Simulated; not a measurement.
# Co3Si: convergence and cost

Aim, for Co3Si: make a base run at the listed cell, then relax the cell with several choices of functional.

Method: DFT PBE, scalar-relativistic, plane waves, PAW for the base; runs at other levels say so in their headings and inputs.

4 further runs of the same task are left out: 4 that didn't finish. Runs told in other sessions of the task aren't counted.

### Step 1. The starting structure

It takes space group P6_3/mmc (No. 194, hexagonal). The conventional cell has a = 4.976 Å, b = 4.976 Å, c = 3.973 Å, α = 90.00°, β = 90.00°, γ = 120.00°. Co (site symmetry mm2) has 4 Si at 2.45 to 2.49 Å and 8 Co at 2.46 to 2.50 Å in its first shell of neighbours. Si (site symmetry -6m2) is surrounded by 12 Co at 2.45 to 2.49 Å.

Coordinates:

```
CELL_PARAMETERS angstrom
4.97647 0.00000 0.00000
-2.48824 4.30975 0.00000
0.00000 0.00000 3.97279
ATOMIC_POSITIONS crystal
Co 0.16747 0.33494 0.75000
Co 0.66506 0.83253 0.75000
Co 0.16747 0.83253 0.75000
Co 0.83253 0.66506 0.25000
Co 0.33494 0.16747 0.25000
Co 0.83253 0.16747 0.25000
Si 0.66667 0.33333 0.75000
Si 0.33333 0.66667 0.25000
```

The structure comes from the Materials Project (structure only); it is used as listed.

### Step 2. A first look at the start

File input.yaml:

```yaml
crystal:
  lattice:
    - [4.976470242, 0.0, 0.0]
    - [-2.488235121, 4.3097496507, 0.0]
    - [0.0, 0.0, 3.972794]
  atoms:
    - { symbol: Co, position: [0.167472, 0.334944, 0.75], spin: 3.0 }
    - { symbol: Co, position: [0.665056, 0.832528, 0.75], spin: 3.0 }
    - { symbol: Co, position: [0.167472, 0.832528, 0.75], spin: 3.0 }
    - { symbol: Co, position: [0.832528, 0.665056, 0.25], spin: 3.0 }
    - { symbol: Co, position: [0.334944, 0.167472, 0.25], spin: 3.0 }
    - { symbol: Co, position: [0.832528, 0.167472, 0.25], spin: 3.0 }
    - { symbol: Si, position: [0.66666667, 0.33333333, 0.75] }
    - { symbol: Si, position: [0.33333333, 0.66666667, 0.25] }
basis:
  ecutwfc: 420
kpoints:
  mp_grid: { grid: [6, 6, 4] }
hamiltonian:
  xc: pbe
scf:
  occupations: { method: gaussian, width: 0.1 }
output:
  forces: true
  stress: true
  eigenvalues: true
  populations: true
magnetization:
  spin_polarized: true
```

Started as:

```
> dft run input.yaml --threads 2 --pin off --max-ram 5120MiB --backend cpu --events-out ev --progress --plain --runs-dir out
```

What it wrote, cut to the lines that bear on the results:

```text
[...]
SCF converged after 15 iterations
Magnetization: 5.8419 μB (57.9209 up, 52.0791 down)
Absolute magnetization: 6.6374 μB (∫|ρ↑−ρ↓|, with the PAW one-centre terms)
Spin contamination: 0.0774 ħ² per cell (⟨S²⟩ above its minimum at these occupations)
[...]
Free energy (F): -32030.605741 eV
[...]
E sigma→0 (E₀):  -32030.569035 eV
Entropy (-TS):   -0.073413 eV (-9.177 meV/atom)
Fermi energy:    18.074446 eV
[...]
--- Forces (eV/Å), atoms counted from 1 ---
  atom   1  Co     0.00000000     0.13155746    -0.00000000
  atom   2  Co    -0.11393210    -0.06577873     0.00000000
  atom   3  Co     0.11393210    -0.06577873     0.00000000
[...]
  atom   7  Si     0.00000000     0.00000000    -0.00000000
  atom   8  Si    -0.00000000    -0.00000000     0.00000000
[...]
--- Stress (GPa, compression-positive) ---
        0.804706      -0.000000       0.000000
       -0.000000       0.804706       0.000000
        0.000000       0.000000       1.494711
  P = ⅓ Tr σ = 1.0347 GPa (10.347 kbar)
--- Band table (eV; the first three rows and the last of 42) ---
[...]
--- Löwdin populations: 8 sites ---
  site symbol       q [e]    m [muB]
     0     Co     16.6392     1.0391
     1     Co     16.6392     1.0391
     2     Co     16.6392     1.0391
     3     Co     16.6392     1.0391
     4     Co     16.6392     1.0391
     5     Co     16.6392     1.0391
     6     Si      4.4521    -0.1233
     7     Si      4.4521    -0.1233
  spilling = 0.011462 (of n_electrons = 110.000000)
```

Run time: 20 s. Hardware: 2 threads of Intel Xeon at 2.70GHz, shared host; peak memory 0.6 GiB.

Site by site:

```csv
atom,moment in the atom's sphere (μB),Löwdin electrons
Co1,1.04,16.64
Co2,1.04,16.64
Co3,1.04,16.64
Co4,1.04,16.64
Co5,1.04,16.64
Co6,1.04,16.64
Si7,-0.07,4.45
Si8,-0.07,4.45
```

The Löwdin counts miss 1.26 of the 110 electrons, which the atomic orbitals do not span, so they are no charges.

From the probe: pressure 1.0 GPa, largest force 0.13 eV/Å, gap on this mesh none (metal). The gap decides the next run's mesh: 12×12×10 points.

### Step 3. The base run

File input.yaml:

```yaml
crystal:
  lattice:
    - [4.976470242, 0.0, 0.0]
    - [-2.488235121, 4.3097496507, 0.0]
    - [0.0, 0.0, 3.972794]
  atoms:
    - { symbol: Co, position: [0.167472, 0.334944, 0.75], spin: 1.14 }
    - { symbol: Co, position: [0.665056, 0.832528, 0.75], spin: 1.14 }
    - { symbol: Co, position: [0.167472, 0.832528, 0.75], spin: 1.14 }
    - { symbol: Co, position: [0.832528, 0.665056, 0.25], spin: 1.14 }
    - { symbol: Co, position: [0.334944, 0.167472, 0.25], spin: 1.14 }
    - { symbol: Co, position: [0.832528, 0.167472, 0.25], spin: 1.14 }
    - { symbol: Si, position: [0.66666667, 0.33333333, 0.75] }
    - { symbol: Si, position: [0.33333333, 0.66666667, 0.25] }
basis:
  ecutwfc: 420
kpoints:
  mp_grid: { grid: [12, 12, 10] }
hamiltonian:
  xc: pbe
scf:
  occupations: { method: gaussian, width: 0.1 }
output:
  forces: true
  stress: true
  eigenvalues: true
  populations: true
  write_density: true
  write_potential: true
  elf: true
  volumetric_format: npy
magnetization:
  spin_polarized: true
```

Started as:

```
> dft run input.yaml --threads 2 --pin off --max-ram 5120MiB --backend cpu --events-out ev --progress --plain --runs-dir out
```

What it wrote:

```text
Warning: RAYON_NUM_THREADS=2 ignored (pool sized by the plan → 2); use --threads N
Engine: dft, x86_64-unknown-linux-gnu
Pseudopotentials: kind: paw
Pseudopotential: Co, paw, valence charge 17, recommended cutoff 420 eV (normal), Co.paw
Pseudopotential: Si, paw, valence charge 4, recommended cutoff 420 eV (normal), Si.paw
Functional definition: PBE
  parameter kappa = 0.804
  parameter beta = 0.06672455060314922
  exchange = pbe_x(kappa = kappa, mu = beta*pi^2/3)
  correlation = pbe_c(beta = beta)
Crystal: 8 atoms, lattice volume = 85.206 Å³
Basis set: ecut = 420 eV, 1675 PW (Γ), exchange–correlation on 72×72×54 points (8 copies of the dense FFT grid, shifted against one another)
Bands: 71, of which v1, the nominal top of the filled ones, is band 55 counted from 1 (54 counted from 0)
Symmetry: 24 space group operations
Space group: P63/mmc (ITA 194), of the structure as read, at distance tolerance 4.4e-5 Å
Magnetic group: BNS 194.263 (UNI 1493), of the structure as read, at distance tolerance 4.4e-5 Å
k-points: 114 of 1440
Non-local potential: Co, projectors of the file, l = 0: 3, l = 1: 2, l = 2: 3, l = 3: 1
Non-local potential: Si, projectors of the file, l = 0: 2, l = 1: 2, l = 2: 2
PAW form: soft (Blöchl's): semilocal exchange-correlation on the pseudo side does not see the compensation charge
PAW one-centre angular grid: Co, 590 points (default); XC on 64 Gauss nodes
PAW one-centre angular grid: Si, 110 points (default); XC on 64 Gauss nodes
Initial density: superposition of atomic densities (chi_scale 0.1, normalization cell)
Starting moments: Σ|m| = 6.84 μB on 6 of 8 sites
Initial wavefunctions: pseudopotential atomic-orbital guess
Functional: x = pbe(κ = 0.804, μ = 0.2195149727645171), c = pbe(β = 0.06672455060314922)
SCF iter   1: F=—  HF=-32025.826880 eV  |F-HF|=—  |Δ(HF+E_count)|=         —  Δρ=7.39e-2 (↑3.83e-2 ↓7.39e-2)  dr2=6.05e0  dr2_m=2.92e-1  M=6.547 μB ∫|m|=7.020 μB  β_m=0.30  ethr=3.10e-3  ⟨swp⟩=5.4  Hψ=53615  notcnv=0  defer=74
Mixer restart at iter 1: flushing history
preconditioner: auto → Kerker (q_TF=auto, 2.847 Å⁻¹)  [metal: Δε(μ)=0.005 eV  Ē_g=7.134 eV  σ=0.100 eV  W_gap=0.03  n_scr=26 (ndim 8)  ℏωp=31.7 eV  f_vac=0.000  D(μ)=10.41/eV (n_scr^D=148)]
spin=Collinear: Kerker preconditioning applied to the charge; magnetization (m = ρ↑ − ρ↓) channel mixes plain (no charge-response kernel on spin).
SCF iter   2: F=—  HF=-32024.266108 eV  |F-HF|=—  |Δ(HF+E_count)|=    1.56e0  Δρ=2.62e-2 (↑1.93e-2 ↓2.62e-2)  dr2=5.14e-1  dr2_m=2.99e-1  M=6.670 μB ∫|m|=7.245 μB  β_m=0.34  ethr=3.10e-3  ⟨swp⟩=2.0  Hψ=25271  notcnv=0  defer=1644
SCF iter   3: F=—  HF=-32026.771567 eV  |F-HF|=—  |Δ(HF+E_count)|=    2.51e0  Δρ=1.96e-2 (↑1.96e-2 ↓1.06e-2)  dr2=5.90e-1  dr2_m=8.56e-2  M=6.474 μB ∫|m|=7.123 μB  β_m=0.58  ethr=4.67e-4  ⟨swp⟩=2.0  Hψ=17826  notcnv=0  defer=1645
SCF iter   4: F=—  HF=-32030.074551 eV  |F-HF|=—  |Δ(HF+E_count)|=    3.30e0  Δρ=1.72e-2 (↑1.31e-2 ↓1.72e-2)  dr2=8.53e-1  dr2_m=8.58e-3  M=6.037 μB ∫|m|=6.800 μB  β_m=0.45  ethr=4.67e-4  ⟨swp⟩=2.0  Hψ=25235  notcnv=0  defer=1644
SCF iter   5: F=—  HF=-32030.451537 eV  |F-HF|=—  |Δ(HF+E_count)|=   3.77e-1  Δρ=7.14e-3 (↑4.81e-3 ↓7.14e-3)  dr2=9.23e-2  dr2_m=2.29e-3  M=5.904 μB ∫|m|=6.659 μB  β_m=0.85  ethr=4.67e-4  ⟨swp⟩=2.0  Hψ=25658  notcnv=0  defer=1673
SCF iter   6: F=—  HF=-32030.606037 eV  |F-HF|=—  |Δ(HF+E_count)|=         —  Δρ=4.35e-3 (↑4.35e-3 ↓1.84e-3)  dr2=1.78e-2  dr2_m=1.34e-3  M=5.703 μB ∫|m|=6.517 μB  β_m=0.85  ethr=8.39e-5  ⟨swp⟩=2.0  Hψ=25339  notcnv=0  defer=1673
Mixer restart at iter 6: flushing history
SCF iter   7: F=—  HF=-32030.613821 eV  |F-HF|=—  |Δ(HF+E_count)|=   7.78e-3  Δρ=2.24e-3 (↑2.24e-3 ↓1.63e-3)  dr2=4.50e-3  dr2_m=8.87e-5  M=5.726 μB ∫|m|=6.535 μB  β_m=0.71  ethr=1.61e-5  ⟨swp⟩=2.8  Hψ=32403  notcnv=0  defer=1674
SCF iter   8: F=—  HF=-32030.610275 eV  |F-HF|=—  |Δ(HF+E_count)|=   3.55e-3  Δρ=1.26e-3 (↑1.26e-3 ↓9.69e-4)  dr2=2.98e-3  dr2_m=1.83e-5  M=5.717 μB ∫|m|=6.525 μB  β_m=0.67  ethr=4.09e-6  ⟨swp⟩=2.0  Hψ=30246  notcnv=0  defer=1658
SCF iter   9: F=—  HF=-32030.610005 eV  |F-HF|=—  |Δ(HF+E_count)|=   2.70e-4  Δρ=2.73e-4 (↑2.73e-4 ↓1.77e-4)  dr2=1.67e-4  dr2_m=2.41e-6  M=5.721 μB ∫|m|=6.528 μB  β_m=0.77  ethr=2.71e-6  ⟨swp⟩=2.0  Hψ=20266  notcnv=0  defer=1658
SCF iter  10: F=—  HF=-32030.609993 eV  |F-HF|=—  |Δ(HF+E_count)|=   1.21e-5  Δρ=7.22e-5 (↑7.22e-5 ↓3.87e-5)  dr2=7.88e-6  dr2_m=1.22e-6  M=5.720 μB ∫|m|=6.527 μB  β_m=0.89  ethr=1.52e-7  ⟨swp⟩=2.0  Hψ=20492  notcnv=0  defer=1658
SCF iter  11: F=—  HF=-32030.609986 eV  |F-HF|=—  |Δ(HF+E_count)|=   6.82e-6  Δρ=1.65e-5 (↑1.65e-5 ↓5.98e-6)  dr2=3.26e-7  dr2_m=5.05e-8  M=5.720 μB ∫|m|=6.526 μB  β_m=0.87  ethr=7.17e-9  ⟨swp⟩=2.0  Hψ=22426  notcnv=0  defer=1658
SCF iter  12: F=-32030.609986 eV  HF=-32030.609986 eV  |F-HF|=2.28e-8  |Δ(HF+E_count)|=   6.61e-9  Δρ=4.72e-6 (↑2.27e-6 ↓4.72e-6)  dr2=3.09e-8  dr2_m=1.48e-9  M=5.719 μB ∫|m|=6.526 μB  ethr=9.09e-11  ⟨swp⟩=11.6  Hψ=114068  notcnv=0
SCF 1 converged in 12 iterations: F = -32030.609986 eV  dr2 = 3.09e-8
SCF converged after 12 iterations
Magnetization: 5.7195 μB (57.8597 up, 52.1403 down)
Absolute magnetization: 6.5269 μB (∫|ρ↑−ρ↓|, with the PAW one-centre terms)
Spin contamination: 0.0753 ħ² per cell (⟨S²⟩ above its minimum at these occupations)
Per-site moments (μB) at R_I (Å): [(1.0159730063346757, 1.0095425152633817), (1.0159730063346766, 1.0095425152633815), (1.015973006334677, 1.0095425152633817), (1.0159730063346764, 1.0095425152633815), (1.0159730063346757, 1.0095425152633815), (1.015973006334677, 1.0095425152633817), (-0.06757379559223861, 1.0095425152633815), (-0.06757379559223868, 1.0095425152633815)]
Free energy (F): -32030.609986 eV
Harris-Foulkes:  -32030.609986 eV  (|F-HF|=2.28e-8)
Internal energy: -32030.543137 eV  (E = F + TS)
E sigma→0 (E₀):  -32030.576561 eV
Entropy (-TS):   -0.066849 eV (-8.356 meV/atom)
Fermi energy:    18.068500 eV
--- Per-component energies (eV) ---
  E_band       = -1427.669122
  E_kinetic    = 2822.739841
  E_local      = -19210.345525  (includes V_loc(G=0)·N_el)
  E_nonlocal   = 2780.645433
  E_hartree    = 8230.547016
  E_xc         = -1071.347915
  E_vxc        = -1334.323271  (∫ρ·V_xc dr)
  E_paw        = -10121.964804  (= ΣΔE_a)
  E_vpaw       = -2947.449141  (= ΣTr[D̂ρ^β])
  E_aug_tail   = 0.000481  (compensation charges beyond the density's cutoff)
  E_ewald      = -15460.817665
  E_smearing   = -0.066849  (= −TS)
  E_closure    = -0.000000  (closes the sum)
  Σ components = -32030.609986   (vs F -32030.609986, Δ=0.00e0)
--- Forces (eV/Å), atoms counted from 1 ---
  atom   1  Co     0.00000000     0.14329311    -0.00000000
  atom   2  Co    -0.12409548    -0.07164656     0.00000000
  atom   3  Co     0.12409548    -0.07164656     0.00000000
  atom   4  Co    -0.00000000    -0.14329311     0.00000000
  atom   5  Co     0.12409548     0.07164656    -0.00000000
  atom   6  Co    -0.12409548     0.07164656    -0.00000000
  atom   7  Si     0.00000000     0.00000000    -0.00000000
  atom   8  Si    -0.00000000    -0.00000000     0.00000000
  max |Σ_I F_I| component: 3.12e-17 eV/Å
--- Stress (GPa, compression-positive) ---
        0.672913      -0.000000       0.000000
       -0.000000       0.672913       0.000000
        0.000000       0.000000       1.134216
  P = ⅓ Tr σ = 0.8267 GPa (8.267 kbar)
--- Band table (eV; the first three rows and the last of 228) ---
  k-point 0 ↑: bands = ["-77.4577", "-77.4188", "-77.4188", "-77.4137", "-77.3973", "-77.3973", "-40.9158", "-40.8540", "-40.8269", "-40.8269", "-40.7957", "-40.7200", "-40.7200", "-40.7163", "-40.7163", "-40.7078", "-40.7078", "-40.6701", "-40.6363", "-40.5930", "-40.5930", "-40.5726", "-40.5726", "-40.5455", "6.0892", "9.8010", "12.9386", "13.2104", "13.2104", "13.2551", "13.2551", "13.5095", "13.5723", "14.0605", "14.0605", "14.3912", "14.3912", "14.7400", "15.4352", "15.5104", "15.7038", "15.7038", "15.7169", "15.8768", "15.8768", "16.6975", "16.6975", "16.8143", "16.8143", "17.0074", "17.0074", "17.0147", "17.0147", "17.3647", "17.8401", "17.9310", "18.0141", "18.3347", "18.5515", "18.5515", "19.5064", "19.5064", "21.2077", "22.4108", "24.5364", "24.5364", "25.6970", "25.6970", "25.8214", "26.8205", "26.8205"]
  k-point 1 ↑: bands = ["-77.4566", "-77.4183", "-77.4183", "-77.4148", "-77.3978", "-77.3978", "-40.9120", "-40.8540", "-40.8298", "-40.8298", "-40.7950", "-40.7371", "-40.7371", "-40.7138", "-40.7138", "-40.6905", "-40.6905", "-40.6748", "-40.6341", "-40.5929", "-40.5929", "-40.5726", "-40.5726", "-40.5478", "6.1805", "9.7538", "12.9558", "13.2630", "13.2630", "13.2687", "13.2687", "13.3529", "13.5065", "14.0997", "14.0997", "14.3890", "14.3890", "14.7008", "15.5543", "15.5577", "15.6869", "15.7851", "15.7851", "15.8424", "15.8424", "16.6858", "16.6858", "16.7384", "16.7384", "17.0040", "17.0040", "17.0488", "17.0488", "17.2783", "17.7971", "17.9029", "18.0109", "18.3109", "18.4674", "18.4674", "19.4434", "19.4434", "21.6784", "22.0732", "24.3057", "24.3057", "25.2170", "25.2170", "26.2397", "26.4005", "26.9962"]
  k-point 2 ↑: bands = ["-77.4535", "-77.4179", "-77.4167", "-77.4167", "-77.3993", "-77.3993", "-40.9016", "-40.8540", "-40.8352", "-40.8352", "-40.7924", "-40.7629", "-40.7629", "-40.6987", "-40.6987", "-40.6884", "-40.6743", "-40.6743", "-40.6277", "-40.5923", "-40.5923", "-40.5731", "-40.5731", "-40.5542", "6.4500", "9.5930", "12.7801", "13.0046", "13.2911", "13.2911", "13.4161", "13.4161", "13.5690", "14.2120", "14.2120", "14.4021", "14.4021", "14.6901", "15.2846", "15.6972", "15.7507", "15.7507", "16.0079", "16.0079", "16.1863", "16.6021", "16.6021", "16.6370", "16.6370", "17.0179", "17.0179", "17.0251", "17.0563", "17.0563", "17.6044", "17.8958", "18.0014", "18.2405", "18.2405", "18.2410", "19.2443", "19.2443", "21.5072", "22.7412", "23.8267", "23.8267", "24.4072", "24.4072", "25.1998", "27.4826", "27.4826"]
  k-point 113 ↓: bands = ["-76.2039", "-76.2039", "-76.2017", "-76.2017", "-76.1885", "-76.1885", "-39.6295", "-39.6295", "-39.6146", "-39.6146", "-39.5936", "-39.5936", "-39.5180", "-39.5180", "-39.5141", "-39.5141", "-39.4705", "-39.4705", "-39.4598", "-39.4598", "-39.4311", "-39.4311", "-39.4138", "-39.4138", "9.0756", "9.0756", "11.2944", "11.2944", "12.5294", "12.5294", "14.5982", "14.5982", "14.6822", "14.6822", "15.5776", "15.5776", "15.6916", "15.6916", "15.9318", "15.9318", "16.5254", "16.5254", "16.7293", "16.7293", "16.8571", "16.8571", "17.3370", "17.3370", "17.5534", "17.5534", "17.9873", "17.9873", "18.1062", "18.1062", "18.4312", "18.4312", "18.7549", "18.7549", "18.8141", "18.8141", "21.2643", "21.2643", "23.0446", "23.0446", "23.6523", "23.6523", "27.0967", "27.0967", "27.4642", "27.4642", "29.3753"]
--- Löwdin populations: 8 sites ---
  site symbol       q [e]    m [muB]
     0     Co     16.6406     1.0202
     1     Co     16.6406     1.0202
     2     Co     16.6406     1.0202
     3     Co     16.6406     1.0202
     4     Co     16.6406     1.0202
     5     Co     16.6406     1.0202
     6     Si      4.4479    -0.1279
     7     Si      4.4479    -0.1279
  spilling = 0.011460 (of n_electrons = 110.000000)
```

Wall time 82 s (2 threads of Intel Xeon at 2.70GHz, shared host); peak memory 1.2 GiB.

By site:

```csv
atom,moment in the atom's sphere (μB),Löwdin electrons
Co1,1.02,16.64
Co2,1.02,16.64
Co3,1.02,16.64
Co4,1.02,16.64
Co5,1.02,16.64
Co6,1.02,16.64
Si7,-0.07,4.45
Si8,-0.07,4.45
```

The Löwdin counts miss 1.26 of the 110 electrons, which the atomic orbitals do not span, so they are no charges.

Density in a lattice plane of the grid's cell (edges 4.98 and 4.98 Å, at 0.250 of the third edge), which holds Co and Si.

Values in e/Å³, 12 rows by 12 columns:
```
 0.35  0.34  0.37  0.39  0.37  0.35  0.35  0.37  0.39  0.37  0.37  0.35
 0.88  0.37  0.31  0.37  0.40  0.37  0.40  0.37  0.31  0.39  1.03  1.78
 1.64  0.39  0.37  0.38  0.22  0.22  0.39  0.37  0.42  2.11 13.48 11.52
 0.96  0.37  0.40  0.22  0.07  0.21  0.39  0.37  1.10 13.46 49.86 12.97
 0.39  0.35  0.37  0.22  0.21  0.36  0.35  0.40  1.91 12.88 14.39  2.16
 0.30  0.35  0.40  0.39  0.39  0.35  0.30  0.38  1.00  2.01  1.14  0.40
 0.39  0.37  0.37  0.37  0.37  0.40  0.38  0.36  0.40  0.41  0.37  0.39
 0.97  0.39  0.31  0.42  1.10  1.91  1.00  0.40  0.32  0.42  1.10  1.96
 1.64  0.37  0.39  2.11 13.46 12.88  2.01  0.41  0.42  2.18 14.28 12.37
 0.90  0.37  1.03 13.48 49.86 14.39  1.14  0.37  1.10 14.28 51.52 12.27
 0.35  0.35  1.78 11.52 12.97  2.16  0.40  0.39  1.96 12.37 12.27  1.83
 0.27  0.35  0.88  1.64  0.96  0.39  0.30  0.39  0.97  1.64  0.90  0.35
```
Columns run along the first of these edges and rows up along the second, over one cell in 12 and 12 even steps from the bottom left corner. Atoms in the plane (fractional): Co at (0.83, 0.67), Co at (0.33, 0.17), Co at (0.83, 0.17), Si at (0.33, 0.67).

ELF in the same plane.

Ten even steps from '0' (0.16) to '9' (0.98):
```
111000001233332000000111
001111123455543211110000
000123455444555321100000
000245553223455420001331
000355421002455310146873
002454212102454101589983
013542012113542003799962
024531000124431014898620
134542112344320013553100
234554445543210000110001
124555554321111000000111
012445432000001110111000
001233100000000111100000
000121002332000110002332
000100147874100100147874
001001489984101001589983
001003799962001003799961
010014788520010014788520
110002443100110013443100
210000000001210000000001
```
Columns run along the first of these edges and rows up along the second, over one cell in 24 and 20 even steps from the bottom left corner. Atoms in the plane (fractional): Co at (0.83, 0.67), Co at (0.33, 0.17), Co at (0.83, 0.17), Si at (0.33, 0.67).

Both are smooth fields of the valence electrons: close to the nuclei they are not physical.

Spin density (up less down) in a lattice plane of the grid's cell (edges 4.98 and 4.98 Å, at 0.250 of the third edge), which holds Co and Si.

Values in e/Å³, 12 rows by 12 columns:
```
 0.01  0.00  0.00  0.00 -0.01 -0.01 -0.01 -0.01  0.00  0.00  0.00  0.01
 0.06  0.00 -0.01 -0.01 -0.02 -0.01 -0.02 -0.01 -0.01  0.00  0.07  0.12
 0.10  0.00 -0.01 -0.01 -0.01 -0.01 -0.01 -0.01  0.00  0.12  0.92  0.75
 0.04 -0.01 -0.02 -0.01  0.00 -0.01 -0.02 -0.01  0.04  0.78  3.86  0.74
 0.00 -0.01 -0.01 -0.01 -0.01 -0.01 -0.01  0.00  0.11  0.84  0.97  0.12
-0.01 -0.01 -0.02 -0.01 -0.02 -0.01 -0.01  0.00  0.06  0.13  0.07  0.00
 0.00 -0.01 -0.01 -0.01 -0.01  0.00  0.00 -0.01  0.00  0.00 -0.01  0.00
 0.04  0.00 -0.01  0.00  0.04  0.11  0.06  0.00 -0.01  0.00  0.06  0.11
 0.10  0.00  0.00  0.12  0.78  0.84  0.13  0.00  0.00  0.14  0.95  0.69
 0.06  0.00  0.07  0.92  3.86  0.97  0.07 -0.01  0.06  0.95  4.02  0.81
 0.01  0.01  0.12  0.75  0.74  0.12  0.00  0.00  0.11  0.69  0.81  0.13
 0.00  0.01  0.06  0.10  0.04  0.00 -0.01  0.00  0.04  0.10  0.06  0.01
```
Columns run along the first of these edges and rows up along the second, over one cell in 12 and 12 even steps from the bottom left corner. Atoms in the plane (fractional): Co at (0.83, 0.67), Co at (0.33, 0.17), Co at (0.83, 0.17), Si at (0.33, 0.67).

Maxima of ELF outside the ion cores: 0.67 beside Si, off the lines to its neighbours, 1.0 Å from Si; 0.65 on the Si–Co line, 1.0 Å from Si; 0.65 in the shell around Si, 1.0 Å from Si.

This run gives -4003.8221 eV/atom at zero smearing, pressure 0.83 GPa, largest force 0.143 eV/Å and no gap on the mesh. Site moments in spheres: Co +1.02 (×6), Si -0.07 (×2) μB; cell moment 5.72 μB.

(Continued in part 2 of 4.)
